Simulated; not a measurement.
# MoS2: the equilibrium cell

Aim: relax the cell and atoms of MoS2.

Computed with an electronic-structure code (DFT PBE, scalar-relativistic, plane waves, PAW, unless a step's input says otherwise).

1 further run of the same task is left out (it didn't finish).

**Measured values to compare with.**

From “Pressure coefficients for direct optical transitions in MoS2, MoSe2, WS2, and WSe2 crystals and semiconductor to metal transitions”, 2016, pmc:4877596, for a bulk crystal of MoS2: lattice constant c 12.32 Å.

From “Multiwavelength excitation Raman Scattering Analysis of bulk and 2 dimensional MoS2: Vibrational properties of atomically thin MoS2 layers”, 2015, arxiv:1506.03228, for a bulk crystal of MoS2 at 300 K: band gap 1.3 eV (indirect).

The results are compared with them further down.

## Step 1: The starting structure

The structure is hexagonal, space group P6_3/mmc (No. 194). The conventional cell has a = 3.192 Å, b = 3.192 Å, c = 13.378 Å, α = 90.00°, β = 90.00°, γ = 120.00°. Around Mo (site symmetry -6m2) lie 6 S at 2.42 Å. S (site symmetry 3m) is surrounded by 3 Mo at 2.42 Å.

As a file:

```
CELL_PARAMETERS angstrom
3.19224 0.00000 0.00000
-1.59612 2.76456 0.00000
0.00000 0.00000 13.37829
ATOMIC_POSITIONS crystal
Mo 0.66667 0.33333 0.25000
Mo 0.33333 0.66667 0.75000
S 0.66667 0.33333 0.63308
S 0.33333 0.66667 0.36692
S 0.66667 0.33333 0.86692
S 0.33333 0.66667 0.13308
```

Source of the structure: the Materials Project (structure only).

## Step 2: Probe: one point at the start

input.yaml reads:

```yaml
crystal:
  lattice:
    - [3.19223791, 0.0, 0.0]
    - [-1.59611896, 2.76455913, 0.0]
    - [0.0, 0.0, 13.378294]
  atoms:
    - { symbol: Mo, position: [0.66666667, 0.33333333, 0.25] }
    - { symbol: Mo, position: [0.33333333, 0.66666667, 0.75] }
    - { symbol: S, position: [0.66666667, 0.33333333, 0.633082] }
    - { symbol: S, position: [0.33333333, 0.66666667, 0.366918] }
    - { symbol: S, position: [0.66666667, 0.33333333, 0.866918] }
    - { symbol: S, position: [0.33333333, 0.66666667, 0.133082] }
basis:
  ecutwfc: 420
kpoints:
  mp_grid: { grid: [6, 6, 2] }
hamiltonian:
  xc: pbe
scf:
  occupations: { method: gaussian, width: 0.1 }
output:
  forces: true
  stress: true
  eigenvalues: true
```

On the command line:

```
$ dft run input.yaml --threads 4 --pin off --max-ram 8192MiB --backend cpu --events-out ev --progress --plain --runs-dir out
```

What it wrote (excerpt; [...] marks lines left out):

```text
Warning: RAYON_NUM_THREADS=4 ignored (pool sized by the plan → 4); use --threads N
[...]
Pseudopotentials: kind: paw
Pseudopotential: Mo, paw, valence charge 14, recommended cutoff 420 eV (normal), Mo.paw
Pseudopotential: S, paw, valence charge 6, recommended cutoff 420 eV (normal), S.paw
Functional definition: PBE
[...]
Crystal: 6 atoms, lattice volume = 118.065 Å³
Basis set: ecut = 420 eV, 2325 PW (Γ), exchange–correlation on 48×48×180 points (8 copies of the dense FFT grid, shifted against one another)
Bands: 32, of which v1, the nominal top of the filled ones, is band 26 counted from 1 (25 counted from 0)
Symmetry: 24 space group operations
Space group: P63/mmc (ITA 194), of the structure as read, at distance tolerance 4.9e-5 Å
k-points: 14 of 72
[...]
SCF iter   1: F=—  HF=-13525.611078 eV  |F-HF|=—  |Δ(HF+E_count)|=         —  Δρ=5.20e-3  dr2=1.25e-2  ethr=1.77e-3  ⟨swp⟩=6.6  Hψ=1987  notcnv=0
[...]
SCF iter   7: F=-13525.624580 eV  HF=-13525.624580 eV  |F-HF|=1.26e-8  |Δ(HF+E_count)|=   3.84e-7  Δρ=2.79e-6  dr2=7.95e-9  ethr=1.92e-10  ⟨swp⟩=9.0  Hψ=2082  notcnv=0
[...]
SCF converged after 7 iterations
Free energy (F): -13525.624580 eV
[...]
E sigma→0 (E₀):  -13525.624580 eV
Fermi energy:    9.766104 eV
[...]
--- Forces (eV/Å), atoms counted from 1 ---
  atom   1  Mo    -0.00000000    -0.00000000     0.00000000
  atom   2  Mo     0.00000000     0.00000000    -0.00000000
  atom   3  S      0.00000000     0.00000000     0.08824837
  atom   4  S      0.00000000    -0.00000000    -0.08824837
  atom   5  S      0.00000000     0.00000000    -0.08824837
  atom   6  S      0.00000000    -0.00000000     0.08824837
[...]
--- Stress (GPa, compression-positive) ---
       -0.671043      -0.000000       0.000000
       -0.000000      -0.671043      -0.000000
        0.000000      -0.000000      -0.252518
  P = ⅓ Tr σ = -0.5315 GPa (-5.315 kbar)
--- Band table (eV; the first three rows and the last of 14) ---
[...]
```

Run time: 2 s. Hardware: 4 threads of Arm Neoverse N1, shared host; peak memory 0.42 GiB.

The probe gives pressure -0.5 GPa, largest force 0.09 eV/Å, gap on this mesh 1.21 eV. The gap decides the next run's mesh: 12×12×2 points and a smearing of 0.02 eV.

## Step 3: Full relaxation

Edit input.yaml of step 2 so:

```diff
@@ -15,3 +15,3 @@
 kpoints:
-  mp_grid: { grid: [6, 6, 2] }
+  mp_grid: { grid: [12, 12, 2] }
 hamiltonian:
@@ -19,3 +19,3 @@
 scf:
-  occupations: { method: gaussian, width: 0.1 }
+  occupations: { method: gaussian, width: 0.02 }
 output:
@@ -24 +24,6 @@
   eigenvalues: true
+relax:
+  adjacent_minimum: "off"
+  f_tol: 0.005
+  max_steps: 80
+  cell: { stress_tol: 0.05 }
```

On the command line:

```
$ dft run input.yaml --threads 4 --pin off --max-ram 8192MiB --backend cpu --events-out ev --progress --plain --runs-dir out
```

What it wrote:

```text
Warning: RAYON_NUM_THREADS=4 ignored (pool sized by the plan → 4); use --threads N
Engine: dft, aarch64-unknown-linux-gnu
Pseudopotentials: kind: paw
Pseudopotential: Mo, paw, valence charge 14, recommended cutoff 420 eV (normal), Mo.paw
Pseudopotential: S, paw, valence charge 6, recommended cutoff 420 eV (normal), S.paw
Functional definition: PBE
  parameter kappa = 0.804
  parameter beta = 0.06672455060314922
  exchange = pbe_x(kappa = kappa, mu = beta*pi^2/3)
  correlation = pbe_c(beta = beta)
Crystal: 6 atoms, lattice volume = 118.065 Å³
Basis set: ecut = 420 eV, 2325 PW (Γ), exchange–correlation on 48×48×180 points (8 copies of the dense FFT grid, shifted against one another)
Bands: 32, of which v1, the nominal top of the filled ones, is band 26 counted from 1 (25 counted from 0)
Symmetry: 24 space group operations
Space group: P63/mmc (ITA 194), of the structure as read, at distance tolerance 4.9e-5 Å
k-points: 38 of 288
Non-local potential: Mo, projectors of the file, l = 0: 3, l = 1: 2, l = 2: 2, l = 3: 1
Non-local potential: S, projectors of the file, l = 0: 2, l = 1: 2, l = 2: 2
PAW form: soft (Blöchl's): semilocal exchange-correlation on the pseudo side does not see the compensation charge
PAW one-centre angular grid: Mo, 590 points (default); XC on 64 Gauss nodes
PAW one-centre angular grid: S, 110 points (default); XC on 64 Gauss nodes
Initial density: superposition of atomic densities (neutral atoms: chi_scale 0, normalization atom), corrected by the library's trained network
Initial wavefunctions: pseudopotential atomic-orbital guess
Functional: x = pbe(κ = 0.804, μ = 0.2195149727645171), c = pbe(β = 0.06672455060314922)
SCF iter   1: F=—  HF=-13525.611764 eV  |F-HF|=—  |Δ(HF+E_count)|=         —  Δρ=5.17e-3  dr2=1.20e-2  ethr=1.77e-3  ⟨swp⟩=7.1  Hψ=5400  notcnv=0
preconditioner: auto → Resta (q_TF=auto, 2.380 Å⁻¹)  ε∞=8.2  [insulator: Δε(μ)=1.192 eV  Ē_g=7.629 eV  σ=0.020 eV  W_gap=1.00  n_scr=28 (ndim 8)  ℏωp=20.5 eV  f_vac=0.086  D(μ)=0.00/eV (n_scr^D=0)  ε∞_Penn≈8.2]
SCF iter   2: F=—  HF=-13525.620940 eV  |F-HF|=—  |Δ(HF+E_count)|=   9.18e-3  Δρ=2.95e-3  dr2=2.87e-3  ethr=2.30e-5  ⟨swp⟩=2.1  Hψ=2395  notcnv=0  defer=61
SCF iter   3: F=—  HF=-13525.625715 eV  |F-HF|=—  |Δ(HF+E_count)|=   4.77e-3  Δρ=1.10e-3  dr2=1.42e-3  ethr=5.52e-6  ⟨swp⟩=2.0  Hψ=1850  notcnv=0  defer=61
SCF iter   4: F=—  HF=-13525.626285 eV  |F-HF|=—  |Δ(HF+E_count)|=   5.71e-4  Δρ=1.43e-4  dr2=3.30e-5  ethr=2.73e-6  ⟨swp⟩=2.0  Hψ=1754  notcnv=0  defer=61
SCF iter   5: F=—  HF=-13525.626366 eV  |F-HF|=—  |Δ(HF+E_count)|=   8.05e-5  Δρ=5.18e-5  dr2=1.17e-5  ethr=6.35e-8  ⟨swp⟩=2.0  Hψ=1825  notcnv=0  defer=61
SCF iter   6: F=—  HF=-13525.626367 eV  |F-HF|=—  |Δ(HF+E_count)|=   7.98e-7  Δρ=2.80e-5  dr2=2.71e-6  ethr=2.25e-8  ⟨swp⟩=2.1  Hψ=1558  notcnv=0  defer=61
SCF iter   7: F=-13525.626367 eV  HF=-13525.626367 eV  |F-HF|=1.34e-8  |Δ(HF+E_count)|=   4.77e-7  Δρ=4.21e-6  dr2=1.81e-8  ethr=1.92e-10  ⟨swp⟩=7.9  Hψ=6013  notcnv=0
SCF 1 converged in 7 iterations: F = -13525.626367 eV  dr2 = 1.81e-8
relax step   1: F+E_penalty+E_count = -13525.62636700 eV  Δ(F+E_penalty+E_count) = +0.000e0 eV  max|allowed force component| = 9.256e-2 eV/Å  Δτ_max = 0.0000 Å  P = -0.537 GPa  Ω = 118.065 Å³  (7 SCF iters, dr2 threshold 1.00e-7 eV, accepted)
Crystal: 6 atoms, lattice volume = 119.184 Å³
Basis set: ecut = 420 eV, 2373 PW (Γ), exchange–correlation on 48×48×180 points (8 copies of the dense FFT grid, shifted against one another)
Initial density: handed on by an earlier stage of this run
Initial wavefunctions: those handed on with the density
iter 1 solved again at ethr=1.33e-5 eV; its pass at ethr=3.10e-3 eV (dr2=6.93e-3 eV) is discarded
SCF iter   1: F=—  HF=-13525.633336 eV  |F-HF|=—  |Δ(HF+E_count)|=         —  Δρ=2.33e-3  dr2=7.92e-3  ethr=1.33e-5  ⟨swp⟩=2.0  Hψ=7493  notcnv=0
preconditioner: auto → Resta (q_TF=auto, 2.376 Å⁻¹)  ε∞=8.1  [insulator: Δε(μ)=1.262 eV  Ē_g=7.666 eV  σ=0.020 eV  W_gap=1.00  n_scr=28 (ndim 8)  ℏωp=20.4 eV  f_vac=0.108  D(μ)=0.00/eV (n_scr^D=0)  ε∞_Penn≈8.1]
SCF iter   2: F=—  HF=-13525.632305 eV  |F-HF|=—  |Δ(HF+E_count)|=   1.03e-3  Δρ=1.12e-3  dr2=1.29e-3  ethr=1.33e-5  ⟨swp⟩=2.1  Hψ=1768  notcnv=0
SCF iter   3: F=—  HF=-13525.632193 eV  |F-HF|=—  |Δ(HF+E_count)|=   1.12e-4  Δρ=6.27e-4  dr2=3.73e-4  ethr=2.49e-6  ⟨swp⟩=2.2  Hψ=1519  notcnv=0
SCF iter   4: F=—  HF=-13525.632179 eV  |F-HF|=—  |Δ(HF+E_count)|=   1.43e-5  Δρ=1.10e-4  dr2=2.11e-5  ethr=7.16e-7  ⟨swp⟩=2.1  Hψ=1818  notcnv=0
SCF iter   5: F=—  HF=-13525.632192 eV  |F-HF|=—  |Δ(HF+E_count)|=   1.36e-5  Δρ=5.44e-5  dr2=1.02e-5  ethr=4.05e-8  ⟨swp⟩=2.0  Hψ=1784  notcnv=0
SCF iter   6: F=-13525.632194 eV  HF=-13525.632194 eV  |F-HF|=3.12e-7  |Δ(HF+E_count)|=   1.09e-6  Δρ=1.20e-5  dr2=2.27e-7  ethr=1.15e-9  ⟨swp⟩=3.7  Hψ=5058  notcnv=0
SCF 2 converged in 6 iterations: F = -13525.632194 eV  dr2 = 2.27e-7
relax step   2: F+E_penalty+E_count = -13525.63219382 eV  Δ(F+E_penalty+E_count) = -5.827e-3 eV  max|allowed force component| = 2.346e-2 eV/Å  Δτ_max = 0.0261 Å  P = +0.372 GPa  Ω = 119.184 Å³  energy of the carried Pulay correction = -1.114e-4 eV  (6 SCF iters, dr2 threshold 6.00e-7 eV, accepted)
Crystal: 6 atoms, lattice volume = 121.955 Å³
Basis set: ecut = 420 eV, 2387 PW (Γ), exchange–correlation on 48×48×180 points (8 copies of the dense FFT grid, shifted against one another)
iter 1 solved again at ethr=2.00e-5 eV; its pass at ethr=3.10e-3 eV (dr2=1.04e-2 eV) is discarded
SCF iter   1: F=—  HF=-13525.637666 eV  |F-HF|=—  |Δ(HF+E_count)|=         —  Δρ=3.19e-3  dr2=1.15e-2  ethr=2.00e-5  ⟨swp⟩=2.1  Hψ=7120  notcnv=0
preconditioner: auto → Resta (q_TF=auto, 2.367 Å⁻¹)  ε∞=7.9  [insulator: Δε(μ)=1.280 eV  Ē_g=7.667 eV  σ=0.020 eV  W_gap=1.00  n_scr=28 (ndim 8)  ℏωp=20.2 eV  f_vac=0.134  D(μ)=0.00/eV (n_scr^D=0)  ε∞_Penn≈7.9]
SCF iter   2: F=—  HF=-13525.635859 eV  |F-HF|=—  |Δ(HF+E_count)|=   1.81e-3  Δρ=1.57e-3  dr2=3.40e-3  ethr=2.00e-5  ⟨swp⟩=2.2  Hψ=1864  notcnv=0
SCF iter   3: F=—  HF=-13525.635516 eV  |F-HF|=—  |Δ(HF+E_count)|=   3.43e-4  Δρ=8.73e-4  dr2=1.01e-3  ethr=6.54e-6  ⟨swp⟩=2.4  Hψ=1628  notcnv=0
SCF iter   4: F=—  HF=-13525.635465 eV  |F-HF|=—  |Δ(HF+E_count)|=   5.05e-5  Δρ=1.72e-4  dr2=1.05e-4  ethr=1.93e-6  ⟨swp⟩=2.4  Hψ=1871  notcnv=0
SCF iter   5: F=—  HF=-13525.635516 eV  |F-HF|=—  |Δ(HF+E_count)|=   5.02e-5  Δρ=5.07e-5  dr2=8.90e-6  ethr=2.02e-7  ⟨swp⟩=2.0  Hψ=1684  notcnv=0
SCF iter   6: F=-13525.635523 eV  HF=-13525.635523 eV  |F-HF|=3.85e-7  |Δ(HF+E_count)|=   7.51e-6  Δρ=1.04e-5  dr2=1.45e-7  ethr=1.15e-9  ⟨swp⟩=4.9  Hψ=5860  notcnv=0
SCF 3 converged in 6 iterations: F = -13525.635523 eV  dr2 = 1.45e-7
relax step   3: F+E_penalty+E_count = -13525.63552342 eV  Δ(F+E_penalty+E_count) = -3.330e-3 eV  max|allowed force component| = 9.863e-2 eV/Å  Δτ_max = 0.0367 Å  P = +0.488 GPa  Ω = 121.955 Å³  energy of the carried Pulay correction = -3.830e-4 eV  (6 SCF iters, dr2 threshold 6.00e-7 eV, accepted)
[... from here on, the SCF cycles and remarks between the steps are left out ...]
relax step   4: F+E_penalty+E_count = -13525.63852969 eV  Δ(F+E_penalty+E_count) = -3.006e-3 eV  max|allowed force component| = 3.612e-2 eV/Å  Δτ_max = 0.0334 Å  P = +0.415 GPa  Ω = 124.717 Å³  energy of the carried Pulay correction = -6.475e-4 eV  (6 SCF iters, dr2 threshold 6.00e-7 eV, accepted)
relax step   5: F+E_penalty+E_count = -13525.63934278 eV  Δ(F+E_penalty+E_count) = -8.131e-4 eV  max|allowed force component| = 1.097e-2 eV/Å  Δτ_max = 0.0164 Å  P = +0.065 GPa  Ω = 126.469 Å³  energy of the carried Pulay correction = -8.122e-4 eV  (6 SCF iters, dr2 threshold 4.80e-7 eV, accepted)
relax step   6: F+E_penalty+E_count = -13525.63936775 eV  Δ(F+E_penalty+E_count) = -2.497e-5 eV  max|allowed force component| = 3.468e-3 eV/Å  Δτ_max = 0.0080 Å  P = +0.009 GPa  Ω = 127.222 Å³  energy of the carried Pulay correction = -8.822e-4 eV  (6 SCF iters, dr2 threshold 3.39e-8 eV, accepted)
relax step   7: F+E_penalty+E_count = -13525.64091545 eV  Δ(F+E_penalty+E_count) = -1.548e-3 eV  max|allowed force component| = 3.472e-3 eV/Å  Δτ_max = 0.0000 Å  P = +0.023 GPa  Ω = 127.222 Å³  stress off target by 7.24e-2 GPa  SCF on the basis re-selected at this cell (its energy is not comparable with the rows above)  (7 SCF iters)
relax step   8: F+E_penalty+E_count = -13525.64105487 eV  Δ(F+E_penalty+E_count) = -1.394e-4 eV  max|allowed force component| = 8.871e-3 eV/Å  Δτ_max = 0.0161 Å  P = +0.043 GPa  Ω = 128.627 Å³  energy of the carried Pulay correction = -1.422e-4 eV  (7 SCF iters, dr2 threshold 1.31e-8 eV, accepted)
relax step   9: F+E_penalty+E_count = -13525.64102915 eV  Δ(F+E_penalty+E_count) = +2.572e-5 eV  max|allowed force component| = 1.493e-3 eV/Å  Δτ_max = 0.0123 Å  P = -0.005 GPa  Ω = 129.785 Å³  energy of the carried Pulay correction = -2.649e-4 eV  (7 SCF iters, dr2 threshold 2.01e-8 eV, accepted)
relax step  10: F+E_penalty+E_count = -13525.64099942 eV  Δ(F+E_penalty+E_count) = +2.972e-5 eV  max|allowed force component| = 1.567e-3 eV/Å  Δτ_max = 0.0035 Å  P = +0.007 GPa  Ω = 130.096 Å³  energy of the carried Pulay correction = -2.988e-4 eV  (8 SCF iters, accepted)
iter 1 solved again at ethr=1.95e-7 eV; its pass at ethr=3.10e-3 eV (dr2=1.01e-4 eV) is discarded
SCF iter   1: F=—  HF=-13525.641111 eV  |F-HF|=—  |Δ(HF+E_count)|=         —  Δρ=6.85e-5  dr2=3.10e-7  ethr=1.95e-7  ⟨swp⟩=4.4  Hψ=9860  notcnv=0
preconditioner: auto → Resta (q_TF=auto, 2.342 Å⁻¹)  ε∞=7.5  [insulator: Δε(μ)=1.446 eV  Ē_g=7.660 eV  σ=0.020 eV  W_gap=1.00  n_scr=28 (ndim 8)  ℏωp=19.5 eV  f_vac=0.184  D(μ)=0.00/eV (n_scr^D=0)  ε∞_Penn≈7.5]
SCF iter   2: F=—  HF=-13525.641233 eV  |F-HF|=—  |Δ(HF+E_count)|=   1.22e-4  Δρ=3.48e-5  dr2=7.84e-8  ethr=5.96e-10  ⟨swp⟩=2.7  Hψ=2268  notcnv=0
SCF iter   3: F=—  HF=-13525.641289 eV  |F-HF|=—  |Δ(HF+E_count)|=   5.54e-5  Δρ=2.87e-6  dr2=2.02e-8  ethr=1.51e-10  ⟨swp⟩=2.0  Hψ=2205  notcnv=0
SCF iter   4: F=—  HF=-13525.641289 eV  |F-HF|=—  |Δ(HF+E_count)|=   7.66e-8  Δρ=8.99e-7  dr2=2.72e-10  ethr=3.88e-11  ⟨swp⟩=2.0  Hψ=1527  notcnv=0
SCF iter   5: F=-13525.641289 eV  HF=-13525.641289 eV  |F-HF|=8.00e-11  |Δ(HF+E_count)|=   1.04e-8  Δρ=1.44e-7  dr2=1.34e-11  ethr=1.00e-12  ⟨swp⟩=5.2  Hψ=4862  notcnv=0
SCF 11 converged in 5 iterations: F = -13525.641289 eV  dr2 = 1.34e-11
relax step  11: F+E_penalty+E_count = -13525.64128870 eV  Δ(F+E_penalty+E_count) = -2.893e-4 eV  max|allowed force component| = 1.525e-3 eV/Å  Δτ_max = 0.0000 Å  P = +0.005 GPa  Ω = 130.096 Å³  stress off target by 1.17e-2 GPa  SCF on the basis re-selected at this cell (its energy is not comparable with the rows above)  (5 SCF iters)
basis re-selected at this cell: Δ(F+E_penalty+E_count) = -2.893e-4 eV, ΔP = -0.002 GPa vs the last step (what re-selecting the basis moved, of the pressure what is left beyond the Pulay correction that the steps carried, after the strain that the cell walked since its last selection, with what the two solves' SCF thresholds leave and, on support functions, any second-order correction that the steps lacked; it is no measure of the basis error at this ecutwfc). This SCF's stress stands 1.17e-2 GPa from its target on what of the cell is left free (relax.cell.stress_tol is 5.00e-2 GPa) and its largest allowed force component is 1.53e-3 eV/Å (relax.f_tol is 5.00e-3 eV/Å): within both
SCF converged after 5 iterations
Free energy (F): -13525.641289 eV
Harris-Foulkes:  -13525.641289 eV  (|F-HF|=8.00e-11)
Internal energy: -13525.641289 eV  (E = F + TS)
E sigma→0 (E₀):  -13525.641289 eV
Fermi energy:    8.314726 eV
--- Per-component energies (eV) ---
  E_band       = -459.271150
  E_kinetic    = 1309.798760
  E_local      = -5820.321586  (includes V_loc(G=0)·N_el)
  E_nonlocal   = 398.129760
  E_hartree    = 2384.190739
  E_xc         = -756.097855
  E_vxc        = -808.723170  (∫ρ·V_xc dr)
  E_paw        = -8802.941418  (= ΣΔE_a)
  E_vpaw       = -306.536319  (= ΣTr[D̂ρ^β])
  E_aug_tail   = 0.000085  (compensation charges beyond the density's cutoff)
  E_ewald      = -2238.399774
  E_smearing   = -0.000000  (= −TS)
  E_closure    = -0.000000  (closes the sum)
  Σ components = -13525.641289   (vs F -13525.641289, Δ=0.00e0)
--- Forces (eV/Å), atoms counted from 1 ---
  atom   1  Mo     0.00000000     0.00000000     0.00000000
  atom   2  Mo    -0.00000000     0.00000000    -0.00000000
  atom   3  S      0.00000000    -0.00000000    -0.00152509
  atom   4  S     -0.00000000     0.00000000     0.00152509
  atom   5  S      0.00000000    -0.00000000     0.00152509
  atom   6  S     -0.00000000     0.00000000    -0.00152509
  max |Σ_I F_I| component: 1.97e-17 eV/Å
--- Stress (GPa, compression-positive) ---
        0.001260      -0.000000       0.000000
       -0.000000       0.001260      -0.000000
        0.000000      -0.000000       0.011658
  P = ⅓ Tr σ = 0.0047 GPa (0.047 kbar)
--- Band table (eV; the first three rows and the last of 38) ---
  k-point 0: bands = ["-53.4903", "-53.4903", "-27.6249", "-27.6249", "-27.4206", "-27.4206", "-27.4206", "-27.4206", "-6.7033", "-6.6834", "-5.4070", "-5.3705", "1.7057", "1.8743", "4.7743", "4.7743", "4.7748", "4.7748", "5.3367", "5.8773", "5.8773", "5.8794", "5.8794", "5.9208", "7.1978", "7.5921", "10.1355", "10.1355", "10.1373", "10.1373", "10.3792", "10.3792"]
  k-point 1: bands = ["-53.4903", "-53.4903", "-27.6249", "-27.6249", "-27.4206", "-27.4206", "-27.4206", "-27.4206", "-6.6935", "-6.6935", "-5.3887", "-5.3887", "1.7870", "1.7870", "4.7746", "4.7746", "4.7746", "4.7746", "5.6004", "5.6004", "5.8783", "5.8783", "5.8783", "5.8783", "7.4268", "7.4268", "10.1364", "10.1364", "10.1364", "10.1364", "10.3845", "10.3845"]
  k-point 2: bands = ["-53.4878", "-53.4878", "-27.6200", "-27.6200", "-27.4459", "-27.4459", "-27.4263", "-27.4263", "-6.6013", "-6.5815", "-5.3645", "-5.3293", "1.8226", "1.9904", "4.5467", "4.5478", "4.8807", "4.8816", "4.9705", "5.2534", "5.7148", "5.7173", "6.1012", "6.3737", "7.1735", "7.5030", "9.9920", "10.0207", "10.0701", "10.1663", "10.2629", "10.2757"]
  k-point 37: bands = ["-53.4486", "-53.4486", "-27.6978", "-27.6978", "-27.6553", "-27.6553", "-27.5414", "-27.5414", "-4.5717", "-4.5717", "-4.4908", "-4.4908", "2.0002", "2.0002", "2.8143", "2.8143", "3.3325", "3.3325", "3.8375", "3.8375", "4.5246", "4.5246", "5.2410", "5.2410", "7.3638", "7.3638", "9.0380", "9.0380", "10.4406", "10.4406", "10.9059", "10.9059"]
--- Relaxed structure (9 steps of the walk, 9 accepted, 2 SCFs on fresh bases) ---
  F+E_penalty+E_count = -13525.64128870 eV   max|allowed force component| = 1.525e-3 eV/Å   (the final SCF, on the basis selected at the relaxed cell)
  cell:  # Å, volume = 130.0962 Å³
    - [3.1850687666646667, 2.880268450796863e-9, 7.185146689219136e-33]
    - [-1.592534385826719, 2.758350463291838, -5.763219710031154e-33]
    - [3.2388020469987257e-32, -1.0504222855131004e-32, 14.807995528606583]
  atoms:
    - { symbol: Mo, position: [0.6666666666666666, 0.3333333333333332, 0.24999999999999994] }
    - { symbol: Mo, position: [0.3333333333333332, 0.6666666666666664, 0.7499999999999999] }
    - { symbol: S, position: [0.6666666666666666, 0.3333333333333332, 0.6444803574962933] }
    - { symbol: S, position: [0.3333333333333332, 0.6666666666666664, 0.3555196425037064] }
    - { symbol: S, position: [0.6666666666666666, 0.3333333333333332, 0.8555196425037065] }
    - { symbol: S, position: [0.3333333333333332, 0.6666666666666664, 0.14448035749629348] }
```

Wall time 55 s (4 threads of Arm Neoverse N1, shared host); peak memory 0.53 GiB.

Relaxation path:

| step | energy from step 1 (eV/cell) | largest force component (eV/Å) | pressure (GPa) | volume (Å³) |
| --- | --- | --- | --- | --- |
| 1 | 0.0000 | 0.0926 | -0.54 | 118.07 |
| 2 | -0.0058 | 0.0235 | 0.37 | 119.18 |
| 3 | -0.0092 | 0.0986 | 0.49 | 121.96 |
| 4 | -0.0122 | 0.0361 | 0.41 | 124.72 |
| 5 | -0.0130 | 0.0110 | 0.06 | 126.47 |
| 6 | -0.0130 | 0.0035 | 0.01 | 127.22 |
| 7 | -0.0145 | 0.0035 | 0.02 | 127.22 |
| 8 | -0.0147 | 0.0089 | 0.04 | 128.63 |
| 9 | -0.0147 | 0.0015 | -0.01 | 129.79 |
| 10 | -0.0146 | 0.0016 | 0.01 | 130.10 |
| 11 | -0.0149 | 0.0015 | 0.00 | 130.10 |

Step 1 is the start. Steps 7, 11 each repeat the geometry before them on a plane-wave basis chosen anew, so the energy can jump there without any move.

|  | before | after | change |
| --- | --- | --- | --- |
| a (Å) | 3.192 | 3.185 | -0.2 % |
| b (Å) | 3.192 | 3.185 | -0.2 % |
| c (Å) | 13.378 | 14.808 | +10.7 % |
| volume (Å³/atom) | 19.68 | 21.68 | +10.2 % |
| shortest distance (Å) | 2.417 | 2.413 | -0.2 % |
| space group (0.01 Å) | P6_3/mmc | P6_3/mmc | same |

The end holds layers, chains or molecules that no bond joins, and this functional has no dispersion term, so the space between them comes out too large.

The run keeps the 24 symmetry operations of the start, so it could not have lowered the symmetry.

(Continued in part 2 of 2.)
